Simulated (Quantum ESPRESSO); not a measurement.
# TiAg (P1) in Quantum ESPRESSO: convergence with k mesh

Aim: find how far k mesh must go before the results for TiAg settle, at PBE. This setting moves, with any that are tied to it; all else stays.

All numbers are computed with Quantum ESPRESSO 7.5; they aren't measurements. Logs are shortened: lines on timing, memory, paths and dates and some standing lists are left out, and cuts for length are marked.

## Step 1: The cell of the first run

The typed cell holds 2 atoms: a = 2.902 Å, b = 2.902 Å, c = 4.077 Å, α = 90.00°, β = 90.00°, γ = 90.00°.

The cell isn't the ideal one: atoms moved at random, drawn with an rms of 0.15 Å.

## Step 2: With k mesh 1 × 1 × 1

Contents of pw.in:

```
&CONTROL
  calculation = 'scf'
  prefix = 'pwscf'
  outdir = './tmp'
  pseudo_dir = './pseudo'
  tprnfor = .true.
  tstress = .true.
  disk_io = 'nowf'
/
&SYSTEM
  ibrav = 0
  nat = 2
  ntyp = 2
  ecutwfc = 85
  nbnd = 23
  occupations = 'smearing'
  smearing = 'fd'
  degauss = 0.00734986
/
&ELECTRONS
  conv_thr = 4d-10
  electron_maxstep = 120
  mixing_beta = 0.5
/
ATOMIC_SPECIES
Ag   107.8682 Ag.upf
Ti    47.8670 Ti.upf
CELL_PARAMETERS angstrom
   2.9020000000    0.0000000000    0.0000000000
   0.0000000000    2.9020000000    0.0000000000
   0.0000000000    0.0000000000    4.0770000000
ATOMIC_POSITIONS crystal
Ag    -0.0377500000    0.0302510000    0.0142940000
Ti     0.5003070000    0.5358150000    0.4768710000
K_POINTS automatic
1 1 1 0 0 0
```

Potentials or basis: unnamed-code NC SR PBE.

Launch:

```
$ OMP_NUM_THREADS=1 pw.x -in pw.in > pw.out
```

pw.out:

```text
[... set-up lines left out ...]
     Self-consistent Calculation

     iteration #  1     ecut=    85.00 Ry     beta= 0.50
     Davidson diagonalization with overlap
     ethr =  1.00E-02,  avg # of iterations =  3.0

     total energy              =    -428.84531493 Ry
     estimated scf accuracy    <       0.64181848 Ry

     iteration #  2     ecut=    85.00 Ry     beta= 0.50
     Davidson diagonalization with overlap
     ethr =  2.07E-03,  avg # of iterations =  2.0

     total energy              =    -428.99682874 Ry
     estimated scf accuracy    <       0.76313315 Ry

     iteration #  3     ecut=    85.00 Ry     beta= 0.50
     Davidson diagonalization with overlap
     ethr =  2.07E-03,  avg # of iterations =  2.0

     total energy              =    -429.11825439 Ry
     estimated scf accuracy    <       0.02167231 Ry

     iteration #  4     ecut=    85.00 Ry     beta= 0.50
     Davidson diagonalization with overlap
     ethr =  6.99E-05,  avg # of iterations =  2.0

     total energy              =    -429.12124439 Ry
     estimated scf accuracy    <       0.00442445 Ry

     iteration #  5     ecut=    85.00 Ry     beta= 0.50
     Davidson diagonalization with overlap
     ethr =  1.43E-05,  avg # of iterations =  1.0

     total energy              =    -429.12125035 Ry
     estimated scf accuracy    <       0.00045875 Ry

     iteration #  6     ecut=    85.00 Ry     beta= 0.50
     Davidson diagonalization with overlap
     ethr =  1.48E-06,  avg # of iterations =  2.0

     total energy              =    -429.12129101 Ry
     estimated scf accuracy    <       0.00030214 Ry

     iteration #  7     ecut=    85.00 Ry     beta= 0.50
     Davidson diagonalization with overlap
     ethr =  9.75E-07,  avg # of iterations =  1.0

     total energy              =    -429.12132410 Ry
     estimated scf accuracy    <       0.00000634 Ry

     iteration #  8     ecut=    85.00 Ry     beta= 0.50
     Davidson diagonalization with overlap
     ethr =  2.04E-08,  avg # of iterations =  2.0

     total energy              =    -429.12132456 Ry
     estimated scf accuracy    <       0.00000070 Ry

     iteration #  9     ecut=    85.00 Ry     beta= 0.50
     Davidson diagonalization with overlap
     ethr =  2.25E-09,  avg # of iterations =  2.0

     total energy              =    -429.12132475 Ry
     estimated scf accuracy    <       0.00000042 Ry

     iteration # 10     ecut=    85.00 Ry     beta= 0.50
     Davidson diagonalization with overlap
     ethr =  1.36E-09,  avg # of iterations =  1.0

     total energy              =    -429.12132476 Ry
     estimated scf accuracy    <       0.00000005 Ry

     iteration # 11     ecut=    85.00 Ry     beta= 0.50
     Davidson diagonalization with overlap
     ethr =  1.50E-10,  avg # of iterations =  2.0

     total energy              =    -429.12132476 Ry
     estimated scf accuracy    <          1.7E-09 Ry

     iteration # 12     ecut=    85.00 Ry     beta= 0.50
     Davidson diagonalization with overlap
     ethr =  5.49E-12,  avg # of iterations =  2.0

     End of self-consistent calculation

          k = 0.0000 0.0000 0.0000 (  3019 PWs)   bands (ev):

   -76.3822 -40.0627 -39.8728 -39.7862 -39.7739 -16.4296 -15.9126 -15.8848
     8.4011   9.7243   9.7437  11.3083  11.3308  12.1272  16.1486  16.1669
    17.9505  19.0276  19.0344  19.7828  24.8454  26.6390  26.7216

     the Fermi energy is    16.2678 ev

!    total energy              =    -429.12132476 Ry
     estimated scf accuracy    <          9.8E-11 Ry
     smearing contrib. (-TS)   =      -0.01650933 Ry
     internal energy E=F+TS    =    -429.10481543 Ry

     The total energy is F=E-TS. E is the sum of the following terms:
     one-electron contribution =    -177.36513145 Ry
     hartree contribution      =     103.51282293 Ry
     xc contribution           =     -64.17136130 Ry
     ewald contribution        =    -291.08114561 Ry

     convergence has been achieved in  12 iterations

     Forces acting on atoms (cartesian axes, Ry/au):

     atom    1 type  1   force =     0.00108631    0.00028940    0.04520683
     atom    2 type  2   force =    -0.00108631   -0.00028940   -0.04520683

     Total force =     0.063952     Total SCF correction =     0.000011

     Computing stress (Cartesian axis) and pressure

          total   stress  (Ry/bohr**3)                   (kbar)     P=      -61.51
  -0.00090841   0.00000214  -0.00006538         -133.63        0.32       -9.62
   0.00000214  -0.00087139  -0.00000992            0.32     -128.19       -1.46
  -0.00006538  -0.00000992   0.00052532           -9.62       -1.46       77.28

=------------------------------------------------------------------------------=
   JOB DONE.
=------------------------------------------------------------------------------=
```

It took 1.6 s on 1 thread of Arm Neoverse V2, shared host; peak memory 0.06 GiB.

Results:

```yaml
Free_energy: -5838.4931 eV
Pressure: -6.2 GPa
Largest_force: 1.163 eV/Å
Band_gap_on_the_k_mesh: none (metal or under the smearing width)
```

## Step 3: With k mesh 2 × 2 × 2

pw.in, as its differences from that of step 2:

```diff
@@ -35,2 +35,2 @@
 K_POINTS automatic
-1 1 1 0 0 0
+2 2 2 0 0 0
```

Potentials or basis: unnamed-code NC SR PBE.

Launch:

```
$ OMP_NUM_THREADS=1 pw.x -in pw.in > pw.out
```

Wall time 8 s (1 thread of Arm Neoverse V2, shared host); peak memory 0.07 GiB.

Results:

```
Free energy            : -5832.5797 eV
Pressure               : 4.8 GPa
Largest force          : 0.802 eV/Å
Band gap on the k mesh : none (metal or under the smearing width)
```

## Step 4: With k mesh 3 × 3 × 2

pw.in, as its differences from that of step 3:

```diff
@@ -35,2 +35,2 @@
 K_POINTS automatic
-2 2 2 0 0 0
+3 3 2 0 0 0
```

Launch:

```
$ OMP_NUM_THREADS=1 pw.x -in pw.in > pw.out
```

It took 8.9 s on 1 thread of Arm Neoverse V2, shared host; peak memory 0.07 GiB.

What came out:

* Free energy: -5833.3792 eV
* Pressure: -0.5 GPa
* Largest force: 1.120 eV/Å
* Band gap on the k mesh: none (metal or under the smearing width)

## Step 5: With k mesh 4 × 4 × 3

pw.in, as its differences from that of step 4:

```diff
@@ -35,2 +35,2 @@
 K_POINTS automatic
-3 3 2 0 0 0
+4 4 3 0 0 0
```

Launch:

```
$ OMP_NUM_THREADS=1 pw.x -in pw.in > pw.out
```

Wall time 24 s (1 thread of Arm Neoverse V2, shared host); peak memory 0.09 GiB.

Results:

```yaml
Free_energy: -5833.1906 eV
Pressure: 1.5 GPa
Largest_force: 0.935 eV/Å
Band_gap_on_the_k_mesh: none (metal or under the smearing width)
```

## Step 6: With k mesh 4 × 4 × 4

pw.in, as its differences from that of step 5:

```diff
@@ -35,2 +35,2 @@
 K_POINTS automatic
-4 4 3 0 0 0
+4 4 4 0 0 0
```

Potentials or basis: unnamed-code NC SR PBE.

Launch:

```
$ OMP_NUM_THREADS=1 pw.x -in pw.in > pw.out
```

Run time: 32 s. Hardware: 1 thread of Arm Neoverse V2, shared host; peak memory 0.1 GiB.

It converged, with:

| Property | Result |
| --- | --- |
| Free energy | -5833.1446 eV |
| Pressure | 1.8 GPa |
| Largest force | 0.914 eV/Å |
| Band gap on the k mesh | none (metal or under the smearing width) |

## Step 7: With k mesh 5 × 5 × 4

pw.in, as its differences from that of step 6:

```diff
@@ -35,2 +35,2 @@
 K_POINTS automatic
-4 4 4 0 0 0
+5 5 4 0 0 0
```

Launch:

```
$ OMP_NUM_THREADS=1 pw.x -in pw.in > pw.out
```

Wall time 42 s (1 thread of Arm Neoverse V2, shared host); peak memory 0.11 GiB.

Results (log left out):

| Item | Value |
| --- | --- |
| Free energy | -5833.0525 eV |
| Pressure | 2.2 GPa |
| Largest force | 0.927 eV/Å |
| Band gap on the k mesh | none (metal or under the smearing width) |

## Step 8: With k mesh 6 × 6 × 5

pw.in, as its differences from that of step 7:

```diff
@@ -35,2 +35,2 @@
 K_POINTS automatic
-5 5 4 0 0 0
+6 6 5 0 0 0
```

Launch:

```
$ OMP_NUM_THREADS=1 pw.x -in pw.in > pw.out
```

Wall time 69 s (1 thread of Arm Neoverse V2, shared host); peak memory 0.16 GiB.

Results (log left out):

```yaml
Free_energy: -5833.1256 eV
Pressure: 1.7 GPa
Largest_force: 0.957 eV/Å
Band_gap_on_the_k_mesh: none (metal or under the smearing width)
```

## Step 9: With k mesh 7 × 7 × 6

pw.in, as its differences from that of step 8:

```diff
@@ -35,2 +35,2 @@
 K_POINTS automatic
-6 6 5 0 0 0
+7 7 6 0 0 0
```

Potentials or basis: unnamed-code NC SR PBE.

Launch:

```
$ OMP_NUM_THREADS=1 pw.x -in pw.in > pw.out
```

Run time: 2.2 min. Hardware: 1 thread of Arm Neoverse V2, shared host; peak memory 0.22 GiB.

Results (log left out):

* Free energy: -5833.0831 eV
* Pressure: 2.1 GPa
* Largest force: 0.930 eV/Å
* Band gap on the k mesh: none (metal or under the smearing width)

## Step 10: With k mesh 8 × 8 × 7

pw.in, as its differences from that of step 9:

```diff
@@ -35,2 +35,2 @@
 K_POINTS automatic
-7 7 6 0 0 0
+8 8 7 0 0 0
```

Launch:

```
$ OMP_NUM_THREADS=1 pw.x -in pw.in > pw.out
```

It took 3.1 min on 1 thread of Arm Neoverse V2, shared host; peak memory 0.3 GiB.

It converged, with:

```
Free energy            : -5833.1094 eV
Pressure               : 1.8 GPa
Largest force          : 0.946 eV/Å
Band gap on the k mesh : none (metal or under the smearing width)
```

## Step 11: The series at a glance

| k mesh | energy less the tightest run, at zero smearing (meV/atom) | pressure (GPa) | largest force (eV/Å) | SCF cycles | CPU time (s) | peak memory (GiB) |
| --- | --- | --- | --- | --- | --- | --- |
| 1 × 1 × 1 | -2659.17 | -6.15 | 1.163 | 12 | 1.6 | 0.06 |
| 2 × 2 × 2 | 275.61 | 4.76 | 0.802 | 13 | 8 | 0.07 |
| 3 × 3 × 2 | -138.17 | -0.49 | 1.120 | 11 | 8.9 | 0.07 |
| 4 × 4 × 3 | -48.39 | 1.48 | 0.935 | 12 | 24 | 0.09 |
| 4 × 4 × 4 | -22.22 | 1.83 | 0.914 | 12 | 32 | 0.1 |
| 5 × 5 × 4 | 34.65 | 2.15 | 0.927 | 11 | 42 | 0.11 |
| 6 × 6 × 5 | -10.33 | 1.75 | 0.957 | 10 | 69 | 0.16 |
| 7 × 7 × 6 | 14.84 | 2.12 | 0.930 | 12 | 130 | 0.22 |
| 8 × 8 × 7 | 0.00 | 1.75 | 0.946 | 11 | 190 | 0.3 |

Not settled before the last step: the energy (to 1 meV/atom), the pressure (to 0.1 GPa), the largest force (to 0.005 eV/Å). Meshes of other sizes hit other points, so gaps and Fermi surfaces needn't settle smoothly. The tightest run that finished is the yardstick and may itself not be fully converged.
